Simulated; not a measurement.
# MgSe: the cost of one run

Program: an electronic-structure code. These are calculated values, not measurements.

## Step 1: Starting point

It takes space group F-43m (No. 216, cubic). The conventional cell has a = 5.938 Å, b = 5.938 Å, c = 5.938 Å, α = 90.00°, β = 90.00°, γ = 90.00°. Mg (site symmetry -43m) has 4 Se at 2.57 Å as nearest neighbours. Se (site symmetry -43m) has 4 Mg at 2.57 Å as nearest neighbours.

Coordinates:

```cif
data_structure
_symmetry_space_group_name_H-M 'F-43m'
_symmetry_Int_Tables_number 216
_cell_length_a 5.9379
_cell_length_b 5.9379
_cell_length_c 5.9379
_cell_angle_alpha 90.000
_cell_angle_beta 90.000
_cell_angle_gamma 90.000
_cell_volume 209.36
loop_
_atom_site_label
_atom_site_type_symbol
_atom_site_symmetry_multiplicity
_atom_site_Wyckoff_symbol
_atom_site_fract_x
_atom_site_fract_y
_atom_site_fract_z
_atom_site_occupancy
Mg1 Mg 4 a 0.00000 0.00000 0.00000 1
Se1 Se 4 d 0.25000 0.25000 0.75000 1
```

The structure comes from the Materials Project (structure only).

## Step 2: Another functional, on a distorted cell: r2SCAN

Against the listed cell: strain xx, yy, zz, yz, xz, xy = +2.0, +2.0, +2.0, +0.0, +0.0, +0.0 %.

Input file input.yaml:

```yaml
crystal:
  lattice:
    - [0.0, 3.0280687339, 3.0280687339]
    - [3.0280687339, 0.0, 3.0280687339]
    - [3.0280687339, 3.0280687339, 0.0]
  atoms:
    - { symbol: Mg, position: [0.0, 0.0, 0.0] }
    - { symbol: Se, position: [0.25, 0.25, 0.25] }
basis:
  ecutwfc: 500
kpoints:
  mp_grid: { grid: [8, 8, 8] }
hamiltonian:
  xc: r2scan
scf:
  occupations: { method: gaussian, width: 0.02 }
output:
  forces: true
  stress: true
  eigenvalues: true
  populations: true
```

The run is started by

```
> dft run input.yaml --threads 1 --pin off --max-ram 1331MiB --backend cpu --events-out ev --progress --plain --runs-dir out
```

Q: Estimate wall time and peak memory on 1 thread of an x86-64 CPU, shared host.

About 13 s, with a peak of 0.47 GiB.
